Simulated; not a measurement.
# C₉H₂₀: a spread of methods and bases, part 2 of 2

Gaussian basis; the settings change from run to run.

**8. wB97X/def2-TZVP**

The input, in.yaml:

```yaml
crystal:
  periodic: [false, false, false]
  atoms:
    - {symbol: C, position_ang: [1.272124, -0.137619, -2.364313]}
    - {symbol: C, position_ang: [0.352938, -0.736896, -1.312476]}
    - {symbol: C, position_ang: [0.150548, 0.162728, -0.077213]}
    - {symbol: C, position_ang: [-1.286268, 0.708713, -0.011962]}
    - {symbol: C, position_ang: [-1.561701, 1.524385, 1.244399]}
    - {symbol: C, position_ang: [-1.602559, 1.556614, -1.238536]}
    - {symbol: C, position_ang: [0.608994, -0.518635, 1.224316]}
    - {symbol: C, position_ang: [2.093808, -0.856362, 1.185445]}
    - {symbol: C, position_ang: [-0.217328, -1.745817, 1.584395]}
    - {symbol: H, position_ang: [2.269668, 0.040119, -1.952952]}
    - {symbol: H, position_ang: [1.381277, -0.799318, -3.227559]}
    - {symbol: H, position_ang: [0.892893, 0.822169, -2.724718]}
    - {symbol: H, position_ang: [0.760053, -1.704632, -1.007330]}
    - {symbol: H, position_ang: [-0.617533, -0.966422, -1.764090]}
    - {symbol: H, position_ang: [0.803200, 1.040751, -0.197337]}
    - {symbol: H, position_ang: [-1.969988, -0.150892, -0.016248]}
    - {symbol: H, position_ang: [-1.519874, 0.923538, 2.154384]}
    - {symbol: H, position_ang: [-2.555958, 1.975950, 1.195990]}
    - {symbol: H, position_ang: [-0.835958, 2.338284, 1.346428]}
    - {symbol: H, position_ang: [-0.956529, 2.440195, -1.270634]}
    - {symbol: H, position_ang: [-2.638121, 1.905196, -1.213422]}
    - {symbol: H, position_ang: [-1.462605, 1.008320, -2.171957]}
    - {symbol: H, position_ang: [0.480099, 0.213248, 2.028845]}
    - {symbol: H, position_ang: [2.321964, -1.614712, 0.431269]}
    - {symbol: H, position_ang: [2.426275, -1.249224, 2.149856]}
    - {symbol: H, position_ang: [2.694791, 0.028835, 0.959499]}
    - {symbol: H, position_ang: [-0.136449, -2.522776, 0.818819]}
    - {symbol: H, position_ang: [-1.276685, -1.505848, 1.701177]}
    - {symbol: H, position_ang: [0.128945, -2.179901, 2.525916]}
basis:
  gaussian: {orbitals: def2-TZVP}
hamiltonian: {xc: {name: wB97X}}
```

Command:

```bash
$ dft run in.yaml --threads 5 --pin off --events-out ev --progress --plain --max-ram 66560MiB --backend cuda --devices 0, --max-vram 37GiB
```

Standard output, cut to the lines that bear on the results:

```text
Functional definition: wB97X
  name "wB97X"
  cite "Chai & Head-Gordon, J. Chem. Phys. 128, 084106 (2008) doi:10.1063/1.2834918"
  cite "Becke, J. Chem. Phys. 107, 8554 (1997) doi:10.1063/1.475007"
[...]
  # The coefficients of nought are those of the uniform gas.
[...]
      + exact_x_lr(omega)
[...]
      + integral(e_c_pw_opposite_spin*poly(b97_u_opposite, 1, cos1, cos2, cos3, cos4))
2500 factors; their error is unknown
759 factors; integrals over basis functions are off by at most 7.4e-6 eV
[...]
mean field -9661.39730110 eV, -355.0498020850 hartree, gradient 6.0e-5 eV, S^2 0.000000; 0 other end points of the search recorded, 0 dependent functions left out
reference -9661.39725375 eV, -355.0498003449 hartree; 37, 37 occupied and 362, 362 virtual orbitals, 2500 factors
Total energy: -9661.39725375 eV, -355.0498003449 hartree
```

Wall time 12 s (1 × H100 (card shared with other runs) with 5 threads of AMD EPYC 7R13, shared host); peak host memory 1 GiB.

**9. PBE-QIDH/cc-pVDZ**

This run has atoms shaken by 0.03 Å.

The input, in.yaml:

```yaml
crystal:
  periodic: [false, false, false]
  atoms:
    - {symbol: C, position_ang: [1.274080, -0.090933, -2.400893]}
    - {symbol: C, position_ang: [0.350387, -0.748366, -1.285516]}
    - {symbol: C, position_ang: [0.176975, 0.108344, -0.079168]}
    - {symbol: C, position_ang: [-1.303563, 0.682883, -0.033523]}
    - {symbol: C, position_ang: [-1.565462, 1.501974, 1.272088]}
    - {symbol: C, position_ang: [-1.687351, 1.552081, -1.232670]}
    - {symbol: C, position_ang: [0.619896, -0.567411, 1.210325]}
    - {symbol: C, position_ang: [2.041365, -0.865511, 1.139066]}
    - {symbol: C, position_ang: [-0.192538, -1.724851, 1.586643]}
    - {symbol: H, position_ang: [2.296504, 0.029492, -1.900656]}
    - {symbol: H, position_ang: [1.421599, -0.863685, -3.149152]}
    - {symbol: H, position_ang: [0.918846, 0.813258, -2.719671]}
    - {symbol: H, position_ang: [0.796211, -1.751583, -1.032111]}
    - {symbol: H, position_ang: [-0.635900, -1.002477, -1.777916]}
    - {symbol: H, position_ang: [0.793997, 1.039336, -0.170061]}
    - {symbol: H, position_ang: [-2.003245, -0.132122, 0.014948]}
    - {symbol: H, position_ang: [-1.524604, 0.870030, 2.135786]}
    - {symbol: H, position_ang: [-2.550674, 1.997752, 1.186687]}
    - {symbol: H, position_ang: [-0.891242, 2.336397, 1.350891]}
    - {symbol: H, position_ang: [-0.960900, 2.374423, -1.293776]}
    - {symbol: H, position_ang: [-2.627309, 1.916220, -1.224664]}
    - {symbol: H, position_ang: [-1.431262, 1.014102, -2.213283]}
    - {symbol: H, position_ang: [0.481260, 0.205621, 2.054727]}
    - {symbol: H, position_ang: [2.319802, -1.601694, 0.382092]}
    - {symbol: H, position_ang: [2.478247, -1.284535, 2.171478]}
    - {symbol: H, position_ang: [2.693293, -0.007967, 0.979637]}
    - {symbol: H, position_ang: [-0.136658, -2.520014, 0.831197]}
    - {symbol: H, position_ang: [-1.305366, -1.519952, 1.755761]}
    - {symbol: H, position_ang: [0.148408, -2.222990, 2.531914]}
basis:
  gaussian: {orbitals: cc-pVDZ}
hamiltonian: {xc: {name: PBE-QIDH}}
output: {forces: true}
```

Command:

```bash
$ dft run in.yaml --threads 5 --pin off --events-out ev --progress --plain --max-ram 66560MiB --backend cpu
```

Standard output, cut to the lines that bear on the results:

```text
Functional definition: PBE-QIDH
  name "PBE-QIDH"
  cite "Brémond, Sancho-García, Pérez-Jiménez & Adamo, J. Chem. Phys. 141, 031101 (2014) doi:10.1063/1.4890314"
  cite "Perdew, Burke & Ernzerhof, Phys. Rev. Lett. 77, 3865 (1996) doi:10.1103/PhysRevLett.77.3865"
[...]
2038 factors; integrals over basis functions are off by at most 1.1e-3 eV
[...]
mean field -9630.32771267 eV, -353.9080157702 hartree, gradient 1.5e-6 eV, S^2 0.000000; 0 other end points of the search recorded, 0 dependent functions left out
9 core orbitals not correlated: weight in the atoms' cores, before any rotation towards them, 1.000 or more for the frozen orbitals, at most 0.000 for the correlated occupied ones
reference -9630.32772704 eV, -353.9080162980 hartree; 28, 28 occupied and 189, 189 virtual orbitals, 2038 factors
second order -40.85872887 eV of doubles, -0.00000000 eV of singles
[...]
Atom 19 at    -0.960900     2.374423    -1.293776 Å, force    -0.197380     0.427814     0.247832 eV/Å
Atom 20 at    -2.627309     1.916220    -1.224664 Å, force    -3.672722     1.182221     0.061444 eV/Å
Atom 21 at    -1.431262     1.014102    -2.213283 Å, force    -0.922015     0.456677     1.168790 eV/Å
Atom 22 at     0.481260     0.205621     2.054727 Å, force     0.278682    -0.862254    -1.144027 eV/Å
Atom 23 at     2.319802    -1.601694     0.382092 Å, force    -0.088205    -0.244931    -0.136979 eV/Å
Atom 24 at     2.478247    -1.284535     2.171478 Å, force    -1.137653     0.604782    -2.071812 eV/Å
Atom 25 at     2.693293    -0.007967     0.979637 Å, force    -0.130197     0.517397    -0.289342 eV/Å
Atom 26 at    -0.136658    -2.520014     0.831197 Å, force    -0.083266    -0.051865    -0.144678 eV/Å
Atom 27 at    -1.305366    -1.519952     1.755761 Å, force     1.392715    -0.000722    -0.345326 eV/Å
Atom 28 at     0.148408    -2.222990     2.531914 Å, force    -0.036920     0.522812    -0.540810 eV/Å
Dipole moment:    -0.004976    -0.002005     0.001563 e Å
```

It took 29 s on 5 threads of AMD EPYC 7R13, shared host; peak memory 0.91 GiB.

Largest force 6.222 eV/Å, dipole 0.03 D.

**10. r2SCAN50/STO-3G**

This run has charge -1, multiplicity 2, density fitting with def2-universal-jkfit, finite nuclei.

The input, in.yaml:

```yaml
crystal:
  periodic: [false, false, false]
  atoms:
    - {symbol: C, position_ang: [1.272124, -0.137619, -2.364313]}
    - {symbol: C, position_ang: [0.352938, -0.736896, -1.312476]}
    - {symbol: C, position_ang: [0.150548, 0.162728, -0.077213]}
    - {symbol: C, position_ang: [-1.286268, 0.708713, -0.011962]}
    - {symbol: C, position_ang: [-1.561701, 1.524385, 1.244399]}
    - {symbol: C, position_ang: [-1.602559, 1.556614, -1.238536]}
    - {symbol: C, position_ang: [0.608994, -0.518635, 1.224316]}
    - {symbol: C, position_ang: [2.093808, -0.856362, 1.185445]}
    - {symbol: C, position_ang: [-0.217328, -1.745817, 1.584395]}
    - {symbol: H, position_ang: [2.269668, 0.040119, -1.952952]}
    - {symbol: H, position_ang: [1.381277, -0.799318, -3.227559]}
    - {symbol: H, position_ang: [0.892893, 0.822169, -2.724718]}
    - {symbol: H, position_ang: [0.760053, -1.704632, -1.007330]}
    - {symbol: H, position_ang: [-0.617533, -0.966422, -1.764090]}
    - {symbol: H, position_ang: [0.803200, 1.040751, -0.197337]}
    - {symbol: H, position_ang: [-1.969988, -0.150892, -0.016248]}
    - {symbol: H, position_ang: [-1.519874, 0.923538, 2.154384]}
    - {symbol: H, position_ang: [-2.555958, 1.975950, 1.195990]}
    - {symbol: H, position_ang: [-0.835958, 2.338284, 1.346428]}
    - {symbol: H, position_ang: [-0.956529, 2.440195, -1.270634]}
    - {symbol: H, position_ang: [-2.638121, 1.905196, -1.213422]}
    - {symbol: H, position_ang: [-1.462605, 1.008320, -2.171957]}
    - {symbol: H, position_ang: [0.480099, 0.213248, 2.028845]}
    - {symbol: H, position_ang: [2.321964, -1.614712, 0.431269]}
    - {symbol: H, position_ang: [2.426275, -1.249224, 2.149856]}
    - {symbol: H, position_ang: [2.694791, 0.028835, 0.959499]}
    - {symbol: H, position_ang: [-0.136449, -2.522776, 0.818819]}
    - {symbol: H, position_ang: [-1.276685, -1.505848, 1.701177]}
    - {symbol: H, position_ang: [0.128945, -2.179901, 2.525916]}
basis:
  gaussian: {orbitals: STO-3G, fitting: {mean_field: def2-universal-jkfit}, nuclear_model: gaussian}
total_charge: -1
magnetization: {spin_polarized: true, initial_magnetization: 1}
hamiltonian: {xc: {name: r2SCAN50}}
output: {forces: true}
```

The command is unchanged.

Standard output, cut to the lines that bear on the results:

```text
Functional definition: r2SCAN50
  name "r2SCAN50"
  cite "Bursch, Neugebauer, Ehlert & Grimme, J. Chem. Phys. 156, 134105 (2022) doi:10.1063/5.0086040"
  cite "Furness, Kaplan, Ning, Perdew & Sun, J. Phys. Chem. Lett. 11, 8208 (2020) doi:10.1021/acs.jpclett.0c02405"
  cite "Furness, Kaplan, Ning, Perdew & Sun, J. Phys. Chem. Lett. 11, 9248 (2020) doi:10.1021/acs.jpclett.0c03077"
  parent r2scan
[...]
1035 factors; integrals over basis functions are off by at most 3.8e-3 eV
[...]
mean field -9528.84232274 eV, -350.1784964793 hartree, gradient 8.8e-6 eV, S^2 0.754421; 4 other end points of the search recorded, 0 dependent functions left out
[...]
reference -9528.84232840 eV, -350.1784966874 hartree; 38, 37 occupied and 27, 28 virtual orbitals, 1035 factors
Total energy: -9528.84232840 eV, -350.1784966874 hartree
[...]
Atom 19 at    -0.956529     2.440195    -1.270634 Å, force     0.238893     0.290135     0.066770 eV/Å
Atom 20 at    -2.638121     1.905196    -1.213422 Å, force    -0.596486     0.824009    -0.434603 eV/Å
Atom 21 at    -1.462605     1.008320    -2.171957 Å, force    -0.006653     0.049961     0.255797 eV/Å
Atom 22 at     0.480099     0.213248     2.028845 Å, force     0.054357    -0.094078    -0.136393 eV/Å
Atom 23 at     2.321964    -1.614712     0.431269 Å, force    -0.181120     0.162201     0.208298 eV/Å
Atom 24 at     2.426275    -1.249224     2.149856 Å, force     0.804857    -0.146410     0.258881 eV/Å
Atom 25 at     2.694791     0.028835     0.959499 Å, force    -0.176870     0.237294     0.026574 eV/Å
Atom 26 at    -0.136449    -2.522776     0.818819 Å, force    -0.096196     0.142722     0.180111 eV/Å
Atom 27 at    -1.276685    -1.505848     1.701177 Å, force     0.213085     0.162603    -0.138509 eV/Å
Atom 28 at     0.128945    -2.179901     2.525916 Å, force    -0.005678     0.044502    -0.113114 eV/Å
Dipole moment:     0.165610    -0.192915     0.098156 e Å
```

Run time: 12 s. Hardware: 5 threads of AMD EPYC 7R13, shared host; peak memory 0.47 GiB.

Largest force 6.657 eV/Å, ⟨S²⟩ 0.754.

**11. All runs side by side**

| level | charge | multiplicity | geometry | functions | energy (eV) | time |
| --- | --- | --- | --- | --- | --- | --- |
| CCSD/cc-pVTZ-DK | 0 | 1 | relaxed | 550 | -9648.199 | 87 s |
| B2PLYP/def2-mTZVP | 0 | 1 | scaled, point charge | 231 | -9648.726 | 35 s |
| HF/ANO-RCC-VTZP | 0 | 1 | relaxed | 550 | -9598.210 | 20 s |
| revPBE0/def2-SVP | 0 | 1 | relaxed, point charge | 226 | -9650.190 | 6 s |
| wB97X-V/cc-pVTZ-DK | 0 | 3 | relaxed | 550 | -9655.770 | 61 s |
| B97/aug-cc-pVDZ | 0 | 1 | relaxed | 387 | -9657.787 | 21 s |
| wB97X/def2-TZVP | 0 | 1 | relaxed | 399 | -9661.397 | 12 s |
| PBE-QIDH/cc-pVDZ | 0 | 1 | shaken | 226 | -9643.947 | 29 s |
| r2SCAN50/STO-3G | -1 | 2 | relaxed | 65 | -9528.842 | 12 s |

**12. Summary of results**

What follows sums up all 2 parts.

| quantity | value |
| --- | --- |
| runs | 9 |
| quickest | revPBE0/def2-SVP, 6 s |
| slowest | CCSD/cc-pVTZ-DK, 87 s |
| spread of total energies, same state and geometry | 63.2 eV |

**Reading.** Run time spans a factor of 14, from revPBE0/def2-SVP to CCSD/cc-pVTZ-DK. The jobs differ in tasks and options as well as level. Total energies at one charge and spin differ by 63 eV between levels, so only differences within one level mean anything. At the PBE0-D4/def2-TZVP geometry and in the same state, the sound runs without point charges leave forces up to 0.67 eV/Å (HF/ANO-RCC-VTZP), against 6.2 eV/Å where the atoms were moved.
